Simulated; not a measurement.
# C4H16N4Ti: a spread of methods and bases

Aim: run C4H16N4Ti under a spread of inputs, and see what each costs and gives.

Program: an electronic-structure code, Gaussian basis. Level of theory: the settings change from run to run. These are calculated values, not measurements.

### Step 1. The relaxed structure

An earlier PBE0-D4 in a triple-zeta def2 set relaxation fixed the geometry.

SMILES `C[NH][Ti]([NH]C)([NH]C)[NH]C`, 25 atoms, charge 0, spin multiplicity 1.

Atoms are counted from 1 here; the program's logs count them from 0.

Bond lengths: C1–N2 1.443 Å, C1–H10 1.098 Å, C1–H11 1.098 Å, C1–H12 1.092 Å, N2–Ti3 1.896 Å, N2–H13 1.014 Å, Ti3–N4 1.897 Å, Ti3–N6 1.896 Å, Ti3–N8 1.897 Å, N4–C5 1.443 Å, N4–H14 1.014 Å, C5–H15 1.098 Å, C5–H16 1.092 Å, C5–H17 1.098 Å, N6–C7 1.443 Å, N6–H18 1.014 Å, C7–H19 1.098 Å, C7–H20 1.092 Å and more. Angles: N2–C1–H10 112.5°, N2–C1–H11 112.4°, N2–C1–H12 109.6°, H10–C1–H11 107.5°, H10–C1–H12 107.2°, H11–C1–H12 107.4°, C1–N2–Ti3 133.3°, C1–N2–H13 111.6°, Ti3–N2–H13 115.1°, N2–Ti3–N4 110.4°, N2–Ti3–N6 110.3°, N2–Ti3–N8 107.8°, N4–Ti3–N6 107.8°, N4–Ti3–N8 110.3°, N6–Ti3–N8 110.2°, Ti3–N4–C5 133.2°, Ti3–N4–H14 115.1°, C5–N4–H14 111.6° and more.

### Step 2. SVWN5/def2-TZVPD

The input, in.yaml:

```yaml
crystal:
  periodic: [false, false, false]
  atoms:
    - {symbol: C, position_ang: [-1.333974, 2.741385, 0.380092]}
    - {symbol: N, position_ang: [-1.354530, 1.328960, 0.086879]}
    - {symbol: Ti, position_ang: [-0.004215, 0.000587, -0.004025]}
    - {symbol: N, position_ang: [0.461745, -0.346264, -1.809565]}
    - {symbol: C, position_ang: [-0.198188, -0.089923, -3.066567]}
    - {symbol: N, position_ang: [1.557800, 0.589219, 0.895725]}
    - {symbol: C, position_ang: [2.108031, 0.315577, 2.200982]}
    - {symbol: N, position_ang: [-0.680322, -1.570697, 0.815229]}
    - {symbol: C, position_ang: [-0.585377, -2.972506, 0.487698]}
    - {symbol: H, position_ang: [-1.945403, 2.997412, 1.255384]}
    - {symbol: H, position_ang: [-1.691915, 3.348902, -0.461793]}
    - {symbol: H, position_ang: [-0.311117, 3.054995, 0.598064]}
    - {symbol: H, position_ang: [-2.299003, 0.993382, -0.069689]}
    - {symbol: H, position_ang: [1.371946, -0.773001, -1.945312]}
    - {symbol: H, position_ang: [0.395247, 0.554171, -3.728762]}
    - {symbol: H, position_ang: [-1.146217, 0.420513, -2.885168]}
    - {symbol: H, position_ang: [-0.422157, -1.013040, -3.617675]}
    - {symbol: H, position_ang: [2.162895, 1.197770, 0.354812]}
    - {symbol: H, position_ang: [2.189381, 1.219866, 2.818750]}
    - {symbol: H, position_ang: [1.460607, -0.385572, 2.731401]}
    - {symbol: H, position_ang: [3.105856, -0.139609, 2.149106]}
    - {symbol: H, position_ang: [-1.256112, -1.416494, 1.635933]}
    - {symbol: H, position_ang: [-0.009990, -3.095592, -0.432068]}
    - {symbol: H, position_ang: [-0.079927, -3.552191, 1.271612]}
    - {symbol: H, position_ang: [-1.568262, -3.431949, 0.319258]}
basis:
  gaussian: {orbitals: def2-TZVPD}
hamiltonian: {xc: {name: SVWN5}}
```

On the command line:

```
dft run in.yaml --threads 4 --pin off --events-out ev --progress --plain --max-ram 46080MiB --backend cuda --devices 0, --max-vram 37GiB
```

Output:

```text
Functional definition: SVWN5
  name "SVWN5"
  cite "Dirac, Proc. Camb. Phil. Soc. 26, 376 (1930) doi:10.1017/S0305004100016108"
  cite "Slater, Phys. Rev. 81, 385 (1951) doi:10.1103/PhysRev.81.385"
  cite "Vosko, Wilk & Nusair, Can. J. Phys. 58, 1200 (1980) doi:10.1139/p80-159"
  exchange = slater_x
  correlation = vwn5_c
2654 factors; their error is unknown
mean field evaluation 1: about -33299.7647 eV, gradient 1.5e2 eV
mean field evaluation 2: about -32874.8435 eV, gradient 5.1e2 eV
mean field evaluation 4: about -33281.3973 eV, gradient 2.2e2 eV
mean field evaluation 8: about -33346.6534 eV, gradient 1.4e0 eV
mean field evaluation 16: about -33346.5799 eV, gradient 4.9e-2 eV
mean field -33346.57988679 eV, -1225.4642077157 hartree, gradient 4.2e-5 eV, S^2 0.000000; 0 other end points of the search recorded, 0 dependent functions left out
reference -33346.57995853 eV, -1225.4642103521 hartree; 45, 45 occupied and 443, 443 virtual orbitals, 2654 factors
Total energy: -33346.57995853 eV, -1225.4642103521 hartree
```

Run time: 1.9 s. Hardware: 1 × H100 (card shared with other runs) with 4 threads of AMD EPYC 7R13, shared host.

### Step 3. B3LYP5/6-31G

Set apart from the defaults: coordinates scaled by 1.05.

The input, in.yaml:

```yaml
crystal:
  periodic: [false, false, false]
  atoms:
    - {symbol: C, position_ang: [-1.400673, 2.878454, 0.399097]}
    - {symbol: N, position_ang: [-1.422256, 1.395408, 0.091223]}
    - {symbol: Ti, position_ang: [-0.004426, 0.000616, -0.004226]}
    - {symbol: N, position_ang: [0.484833, -0.363577, -1.900043]}
    - {symbol: C, position_ang: [-0.208098, -0.094419, -3.219895]}
    - {symbol: N, position_ang: [1.635690, 0.618680, 0.940512]}
    - {symbol: C, position_ang: [2.213432, 0.331356, 2.311031]}
    - {symbol: N, position_ang: [-0.714338, -1.649232, 0.855991]}
    - {symbol: C, position_ang: [-0.614646, -3.121131, 0.512083]}
    - {symbol: H, position_ang: [-2.042673, 3.147283, 1.318153]}
    - {symbol: H, position_ang: [-1.776511, 3.516348, -0.484883]}
    - {symbol: H, position_ang: [-0.326673, 3.207745, 0.627967]}
    - {symbol: H, position_ang: [-2.413953, 1.043051, -0.073173]}
    - {symbol: H, position_ang: [1.440544, -0.811651, -2.042577]}
    - {symbol: H, position_ang: [0.415009, 0.581879, -3.915200]}
    - {symbol: H, position_ang: [-1.203528, 0.441538, -3.029426]}
    - {symbol: H, position_ang: [-0.443265, -1.063692, -3.798558]}
    - {symbol: H, position_ang: [2.271040, 1.257659, 0.372553]}
    - {symbol: H, position_ang: [2.298850, 1.280860, 2.959688]}
    - {symbol: H, position_ang: [1.533638, -0.404851, 2.867971]}
    - {symbol: H, position_ang: [3.261149, -0.146590, 2.256561]}
    - {symbol: H, position_ang: [-1.318918, -1.487319, 1.717730]}
    - {symbol: H, position_ang: [-0.010490, -3.250372, -0.453671]}
    - {symbol: H, position_ang: [-0.083923, -3.729801, 1.335192]}
    - {symbol: H, position_ang: [-1.646675, -3.603546, 0.335221]}
basis:
  gaussian: {orbitals: 6-31G}
hamiltonian: {xc: {name: B3LYP5}}
output: {forces: true}
```

On the command line:

```
dft run in.yaml --threads 4 --pin off --events-out ev --progress --plain --max-ram 46080MiB --backend cpu
```

Output, shortened:

```text
Functional definition: B3LYP5
  name "B3LYP5"
  cite "Stephens, Devlin, Chabalowski & Frisch, J. Phys. Chem. 98, 11623 (1994) doi:10.1021/j100096a001"
  cite "Becke, Phys. Rev. A 38, 3098 (1988) doi:10.1103/PhysRevA.38.3098"
  cite "Lee, Yang & Parr, Phys. Rev. B 37, 785 (1988) doi:10.1103/PhysRevB.37.785"
  cite "Vosko, Wilk & Nusair, Can. J. Phys. 58, 1200 (1980) doi:10.1139/p80-159"
[...]
1952 factors; integrals over basis functions are off by at most 2.0e-4 eV
[...]
mean field -33473.25957188 eV, -1230.1196002764 hartree, gradient 2.4e-5 eV, S^2 0.000000; 0 other end points of the search recorded, 0 dependent functions left out
[...]
reference -33473.25999420 eV, -1230.1196157962 hartree; 45, 45 occupied and 88, 88 virtual orbitals, 1952 factors
Total energy: -33473.25999420 eV, -1230.1196157962 hartree
[...]
Atom 15 at    -1.203528     0.441538    -3.029426 Å, force     1.375513    -0.724005    -0.131426 eV/Å
Atom 16 at    -0.443265    -1.063692    -3.798558 Å, force     0.346889     1.212390     0.793219 eV/Å
Atom 17 at     2.271040     1.257659     0.372553 Å, force    -0.865587    -0.894300     0.897977 eV/Å
Atom 18 at     2.298850     1.280860     2.959688 Å, force    -0.124074    -1.183180    -0.896835 eV/Å
Atom 19 at     1.533638    -0.404851     2.867971 Å, force     0.846175     0.990159    -0.859783 eV/Å
Atom 20 at     3.261149    -0.146590     2.256561 Å, force    -1.342633     0.627790     0.003776 eV/Å
Atom 21 at    -1.318918    -1.487319     1.717730 Å, force     0.877373    -0.326885    -1.216988 eV/Å
Atom 22 at    -0.010490    -3.250372    -0.453671 Å, force    -0.809545     0.303681     1.298582 eV/Å
Atom 23 at    -0.083923    -3.729801     1.335192 Å, force    -0.689800     0.843613    -1.015963 eV/Å
Atom 24 at    -1.646675    -3.603546     0.335221 Å, force     1.295242     0.674893     0.251690 eV/Å
Dipole moment:    -0.000276    -0.000439    -0.000994 e Å
```

It took 4.3 s on 4 threads of AMD EPYC 7R13, shared host.

Largest force 1.561 eV/Å, dipole 0.01 D.

### Step 4. BLYP/pcseg-2

Options: high accuracy.

The input, in.yaml:

```yaml
crystal:
  periodic: [false, false, false]
  atoms:
    - {symbol: C, position_ang: [-1.333974, 2.741385, 0.380092]}
    - {symbol: N, position_ang: [-1.354530, 1.328960, 0.086879]}
    - {symbol: Ti, position_ang: [-0.004215, 0.000587, -0.004025]}
    - {symbol: N, position_ang: [0.461745, -0.346264, -1.809565]}
    - {symbol: C, position_ang: [-0.198188, -0.089923, -3.066567]}
    - {symbol: N, position_ang: [1.557800, 0.589219, 0.895725]}
    - {symbol: C, position_ang: [2.108031, 0.315577, 2.200982]}
    - {symbol: N, position_ang: [-0.680322, -1.570697, 0.815229]}
    - {symbol: C, position_ang: [-0.585377, -2.972506, 0.487698]}
    - {symbol: H, position_ang: [-1.945403, 2.997412, 1.255384]}
    - {symbol: H, position_ang: [-1.691915, 3.348902, -0.461793]}
    - {symbol: H, position_ang: [-0.311117, 3.054995, 0.598064]}
    - {symbol: H, position_ang: [-2.299003, 0.993382, -0.069689]}
    - {symbol: H, position_ang: [1.371946, -0.773001, -1.945312]}
    - {symbol: H, position_ang: [0.395247, 0.554171, -3.728762]}
    - {symbol: H, position_ang: [-1.146217, 0.420513, -2.885168]}
    - {symbol: H, position_ang: [-0.422157, -1.013040, -3.617675]}
    - {symbol: H, position_ang: [2.162895, 1.197770, 0.354812]}
    - {symbol: H, position_ang: [2.189381, 1.219866, 2.818750]}
    - {symbol: H, position_ang: [1.460607, -0.385572, 2.731401]}
    - {symbol: H, position_ang: [3.105856, -0.139609, 2.149106]}
    - {symbol: H, position_ang: [-1.256112, -1.416494, 1.635933]}
    - {symbol: H, position_ang: [-0.009990, -3.095592, -0.432068]}
    - {symbol: H, position_ang: [-0.079927, -3.552191, 1.271612]}
    - {symbol: H, position_ang: [-1.568262, -3.431949, 0.319258]}
basis:
  gaussian: {orbitals: pcseg-2}
hamiltonian: {xc: {name: BLYP}}
accuracy: high
output: {forces: true}
```

On the command line:

```
dft run in.yaml --threads 4 --pin off --events-out ev --progress --plain --max-ram 46080MiB --backend cuda --devices 0, --max-vram 37GiB
```

Output, shortened:

```text
Functional definition: BLYP
  name "BLYP"
  cite "Becke, Phys. Rev. A 38, 3098 (1988) doi:10.1103/PhysRevA.38.3098"
  cite "Lee, Yang & Parr, Phys. Rev. B 37, 785 (1988) doi:10.1103/PhysRevB.37.785"
[...]
9989 factors; integrals over basis functions are off by at most 2.3e-7 eV
[...]
mean field -33488.51767568 eV, -1230.6803252485 hartree, gradient 8.5e-8 eV, S^2 0.000000; 0 other end points of the search recorded, 0 dependent functions left out
[...]
reference -33488.51777424 eV, -1230.6803288708 hartree; 45, 45 occupied and 475, 475 virtual orbitals, 9989 factors
Total energy: -33488.51777424 eV, -1230.6803288708 hartree
Atom 0 at    -1.333974     2.741385     0.380092 Å, force    -0.008157     0.445949     0.093345 eV/Å
Atom 1 at    -1.354530     1.328960     0.086879 Å, force    -0.222551     0.077423    -0.037990 eV/Å
[...]
Atom 15 at    -1.146217     0.420513    -2.885168 Å, force    -0.133834     0.064093    -0.008251 eV/Å
Atom 16 at    -0.422157    -1.013040    -3.617675 Å, force    -0.044012    -0.139274    -0.130768 eV/Å
Atom 17 at     2.162895     1.197770     0.354812 Å, force     0.216755     0.215468    -0.193758 eV/Å
Atom 18 at     2.189381     1.219866     2.818750 Å, force     0.040653     0.138466     0.132718 eV/Å
Atom 19 at     1.460607    -0.385572     2.731401 Å, force    -0.067561    -0.088184     0.098580 eV/Å
Atom 20 at     3.105856    -0.139609     2.149106 Å, force     0.184017    -0.071288     0.031385 eV/Å
Atom 21 at    -1.256112    -1.416494     1.635933 Å, force    -0.206809     0.055202     0.292207 eV/Å
Atom 22 at    -0.009990    -3.095592    -0.432068 Å, force     0.076665    -0.049749    -0.117259 eV/Å
Atom 23 at    -0.079927    -3.552191     1.271612 Å, force     0.072409    -0.135877     0.121388 eV/Å
Atom 24 at    -1.568262    -3.431949     0.319258 Å, force    -0.157822    -0.120051    -0.025724 eV/Å
Dipole moment:    -0.000311     0.000105    -0.001011 e Å
```

It took 13 s on 1 × H100 (card shared with other runs) with 4 threads of AMD EPYC 7R13, shared host; peak host memory 2.6 GiB.

Largest force 0.456 eV/Å, dipole 0.01 D.

### Step 5. CCSD(T)/def2-mTZVP

in.yaml, as its differences from that of step 4:

```diff
@@ -29,5 +29,4 @@
 basis:
-  gaussian: {orbitals: pcseg-2}
-hamiltonian: {xc: {name: BLYP}}
-accuracy: high
-output: {forces: true}
+  gaussian: {orbitals: def2-mTZVP}
+hamiltonian: {xc: {name: HF}}
+correlation: {method: ccsd_t}
```

The command is unchanged.

Output, shortened:

```text
Functional definition: HF
  name "HF"
  cite "Fock, Z. Phys. 61, 126 (1930) doi:10.1007/BF01340294"
  parent pbe
[...]
2247 factors; integrals over basis functions are off by at most 1.2e-3 eV
[...]
mean field -33392.08701564 eV, -1227.1365638552 hartree, gradient 1.5e-6 eV, S^2 0.000000; 0 other end points of the search recorded, 0 dependent functions left out
13 core orbitals not correlated: weight in the atoms' cores, before any rotation towards them, 1.000 or more for the frozen orbitals, at most 0.000 for the correlated occupied ones
reference -33392.08701564 eV, -1227.1365638552 hartree; 32, 32 occupied and 188, 188 virtual orbitals, 2247 factors
second order -43.52198252 eV of doubles, -0.00000000 eV of singles
cycle   1  -43.37143925 eV  change    1.5e-1 eV  update   2.6e-1
[...]
cycle  12  -45.36923911 eV  change    4.7e-5 eV  update   3.9e-5
perturbative correction -1.98878052 eV, -0.0730863362 hartree
Total energy: -33439.44503528 eV, -1228.8769389765 hartree
```

Wall time 4.1 s (1 × H100 (card shared with other runs) with 4 threads of AMD EPYC 7R13, shared host).

T1 0.020.

### Step 6. PBE0/STO-3G

Set apart from the defaults: coordinates scaled by 1.25, D3(BJ) dispersion.

The input, in.yaml:

```yaml
crystal:
  periodic: [false, false, false]
  atoms:
    - {symbol: C, position_ang: [-1.667468, 3.426731, 0.475115]}
    - {symbol: N, position_ang: [-1.693162, 1.661200, 0.108599]}
    - {symbol: Ti, position_ang: [-0.005269, 0.000734, -0.005031]}
    - {symbol: N, position_ang: [0.577182, -0.432830, -2.261957]}
    - {symbol: C, position_ang: [-0.247735, -0.112404, -3.833209]}
    - {symbol: N, position_ang: [1.947250, 0.736524, 1.119657]}
    - {symbol: C, position_ang: [2.635039, 0.394471, 2.751228]}
    - {symbol: N, position_ang: [-0.850402, -1.963372, 1.019036]}
    - {symbol: C, position_ang: [-0.731721, -3.715632, 0.609622]}
    - {symbol: H, position_ang: [-2.431754, 3.746766, 1.569230]}
    - {symbol: H, position_ang: [-2.114894, 4.186128, -0.577242]}
    - {symbol: H, position_ang: [-0.388897, 3.818744, 0.747580]}
    - {symbol: H, position_ang: [-2.873754, 1.241727, -0.087111]}
    - {symbol: H, position_ang: [1.714933, -0.966252, -2.431640]}
    - {symbol: H, position_ang: [0.494059, 0.692714, -4.660953]}
    - {symbol: H, position_ang: [-1.432772, 0.525641, -3.606460]}
    - {symbol: H, position_ang: [-0.527697, -1.266300, -4.522093]}
    - {symbol: H, position_ang: [2.703619, 1.497213, 0.443516]}
    - {symbol: H, position_ang: [2.736726, 1.524833, 3.523438]}
    - {symbol: H, position_ang: [1.825759, -0.481966, 3.414251]}
    - {symbol: H, position_ang: [3.882320, -0.174511, 2.686382]}
    - {symbol: H, position_ang: [-1.570140, -1.770618, 2.044916]}
    - {symbol: H, position_ang: [-0.012488, -3.869490, -0.540085]}
    - {symbol: H, position_ang: [-0.099908, -4.440239, 1.589514]}
    - {symbol: H, position_ang: [-1.960327, -4.289936, 0.399072]}
basis:
  gaussian: {orbitals: STO-3G}
hamiltonian: {xc: {name: PBE0}, dispersion: d3bj}
output: {forces: true}
```

On the command line:

```
dft run in.yaml --threads 4 --pin off --events-out ev --progress --plain --max-ram 46080MiB --backend cpu
```

Output, shortened:

```text
Functional definition: PBE0
  name "PBE0"
  cite "Adamo & Barone, J. Chem. Phys. 110, 6158 (1999) doi:10.1063/1.478522"
  cite "Perdew, Burke & Ernzerhof, Phys. Rev. Lett. 77, 3865 (1996) doi:10.1103/PhysRevLett.77.3865"
  parent pbe
[...]
1018 factors; integrals over basis functions are off by at most 7.4e-5 eV
[...]
mean field -33076.86787014 eV, -1215.5524739214 hartree, gradient 8.7e-5 eV, S^2 0.000000; 0 other end points of the search recorded, 0 dependent functions left out
[...]
reference -33076.86790751 eV, -1215.5524752947 hartree; 45, 45 occupied and 29, 29 virtual orbitals, 1018 factors
Total energy: -33077.32678604 eV, -1215.5693387694 hartree
Atom 0 at    -1.667468     3.426731     0.475115 Å, force     0.215440     0.475039     0.211070 eV/Å
Atom 1 at    -1.693162     1.661200     0.108599 Å, force    -0.284831    -0.799325    -0.054069 eV/Å
[...]
Atom 15 at    -1.432772     0.525641    -3.606460 Å, force     4.962579    -2.662515    -0.679684 eV/Å
Atom 16 at    -0.527697    -1.266300    -4.522093 Å, force     1.266241     4.581708     2.973551 eV/Å
Atom 17 at     2.703619     1.497213     0.443516 Å, force    -2.948656    -3.304306     3.330096 eV/Å
Atom 18 at     2.736726     1.524833     3.523438 Å, force    -0.479923    -4.478212    -3.340271 eV/Å
Atom 19 at     1.825759    -0.481966     3.414251 Å, force     3.192797     3.637830    -2.957956 eV/Å
Atom 20 at     3.882320    -0.174511     2.686382 Å, force    -5.082326     2.362503     0.034400 eV/Å
Atom 21 at    -1.570140    -1.770618     2.044916 Å, force     3.039971    -1.345277    -4.432966 eV/Å
Atom 22 at    -0.012488    -3.869490    -0.540085 Å, force    -2.947470     0.901096     4.762062 eV/Å
Atom 23 at    -0.099908    -4.440239     1.589514 Å, force    -2.575452     3.151342    -3.856782 eV/Å
Atom 24 at    -1.960327    -4.289936     0.399072 Å, force     4.908717     2.537547     0.937115 eV/Å
Dipole moment:    -0.000230     0.000532    -0.000687 e Å
```

It took 2.1 s on 4 threads of AMD EPYC 7R13, shared host.

Largest force 5.673 eV/Å, dipole 0.00 D.

### Step 7. LC-wPBE/aug-cc-pVDZ

Options: a point charge of 2.00 e beside it.

The input, in.yaml:

```yaml
crystal:
  periodic: [false, false, false]
  atoms:
    - {symbol: C, position_ang: [-1.333974, 2.741385, 0.380092]}
    - {symbol: N, position_ang: [-1.354530, 1.328960, 0.086879]}
    - {symbol: Ti, position_ang: [-0.004215, 0.000587, -0.004025]}
    - {symbol: N, position_ang: [0.461745, -0.346264, -1.809565]}
    - {symbol: C, position_ang: [-0.198188, -0.089923, -3.066567]}
    - {symbol: N, position_ang: [1.557800, 0.589219, 0.895725]}
    - {symbol: C, position_ang: [2.108031, 0.315577, 2.200982]}
    - {symbol: N, position_ang: [-0.680322, -1.570697, 0.815229]}
    - {symbol: C, position_ang: [-0.585377, -2.972506, 0.487698]}
    - {symbol: H, position_ang: [-1.945403, 2.997412, 1.255384]}
    - {symbol: H, position_ang: [-1.691915, 3.348902, -0.461793]}
    - {symbol: H, position_ang: [-0.311117, 3.054995, 0.598064]}
    - {symbol: H, position_ang: [-2.299003, 0.993382, -0.069689]}
    - {symbol: H, position_ang: [1.371946, -0.773001, -1.945312]}
    - {symbol: H, position_ang: [0.395247, 0.554171, -3.728762]}
    - {symbol: H, position_ang: [-1.146217, 0.420513, -2.885168]}
    - {symbol: H, position_ang: [-0.422157, -1.013040, -3.617675]}
    - {symbol: H, position_ang: [2.162895, 1.197770, 0.354812]}
    - {symbol: H, position_ang: [2.189381, 1.219866, 2.818750]}
    - {symbol: H, position_ang: [1.460607, -0.385572, 2.731401]}
    - {symbol: H, position_ang: [3.105856, -0.139609, 2.149106]}
    - {symbol: H, position_ang: [-1.256112, -1.416494, 1.635933]}
    - {symbol: H, position_ang: [-0.009990, -3.095592, -0.432068]}
    - {symbol: H, position_ang: [-0.079927, -3.552191, 1.271612]}
    - {symbol: H, position_ang: [-1.568262, -3.431949, 0.319258]}
basis:
  gaussian: {orbitals: aug-cc-pVDZ, point_charges: [{charge: 2.00, position_ang: [7.560, -0.374, 0.556]}]}
hamiltonian: {xc: {name: LC-wPBE}}
output: {forces: true}
```

On the command line:

```
dft run in.yaml --threads 4 --pin off --events-out ev --progress --plain --max-ram 46080MiB --backend cuda --devices 0, --max-vram 37GiB
```

Output, shortened:

```text
Functional definition: LC-wPBE
  name "LC-wPBE"
  cite "Vydrov & Scuseria, J. Chem. Phys. 125, 234109 (2006) doi:10.1063/1.2409292"
  cite "Heyd & Scuseria, J. Chem. Phys. 120, 7274 (2004) doi:10.1063/1.1668634"
  cite "Ernzerhof & Perdew, J. Chem. Phys. 109, 3313 (1998) doi:10.1063/1.476928"
  cite "Perdew, Burke & Ernzerhof, Phys. Rev. Lett. 77, 3865 (1996) doi:10.1103/PhysRevLett.77.3865"
  parent pbe
[...]
3440 factors; their error is unknown
1834 factors; integrals over basis functions are off by at most 1.4e-5 eV
[...]
mean field -33477.39678857 eV, -1230.2716401853 hartree, gradient 1.5e-5 eV, S^2 0.000000; 0 other end points of the search recorded, 0 dependent functions left out
[...]
reference -33477.39678859 eV, -1230.2716401861 hartree; 45, 45 occupied and 342, 342 virtual orbitals, 3440 factors
Total energy: -33477.39678859 eV, -1230.2716401861 hartree
[...]
Atom 15 at    -1.146217     0.420513    -2.885168 Å, force    -0.095453     0.049599     0.013093 eV/Å
Atom 16 at    -0.422157    -1.013040    -3.617675 Å, force    -0.012352    -0.065419     0.002917 eV/Å
Atom 17 at     2.162895     1.197770     0.354812 Å, force    -0.104339     0.191585    -0.014451 eV/Å
Atom 18 at     2.189381     1.219866     2.818750 Å, force     0.023547     0.070098     0.098339 eV/Å
Atom 19 at     1.460607    -0.385572     2.731401 Å, force    -0.006883    -0.104426     0.079275 eV/Å
Atom 20 at     3.105856    -0.139609     2.149106 Å, force     0.410634    -0.246617     0.026022 eV/Å
Atom 21 at    -1.256112    -1.416494     1.635933 Å, force    -0.115876     0.035540     0.049162 eV/Å
Atom 22 at    -0.009990    -3.095592    -0.432068 Å, force     0.060231    -0.025687    -0.151187 eV/Å
Atom 23 at    -0.079927    -3.552191     1.271612 Å, force     0.019388    -0.034316     0.098313 eV/Å
Atom 24 at    -1.568262    -3.431949     0.319258 Å, force    -0.049906     0.003669    -0.002424 eV/Å
Dipole moment:    -0.638769     0.031823    -0.091611 e Å
```

It took 4.8 s on 1 × H100 (card shared with other runs) with 4 threads of AMD EPYC 7R13, shared host.

Largest force 1.196 eV/Å, dipole 3.10 D.

(Part 1 of 2 ends here.)
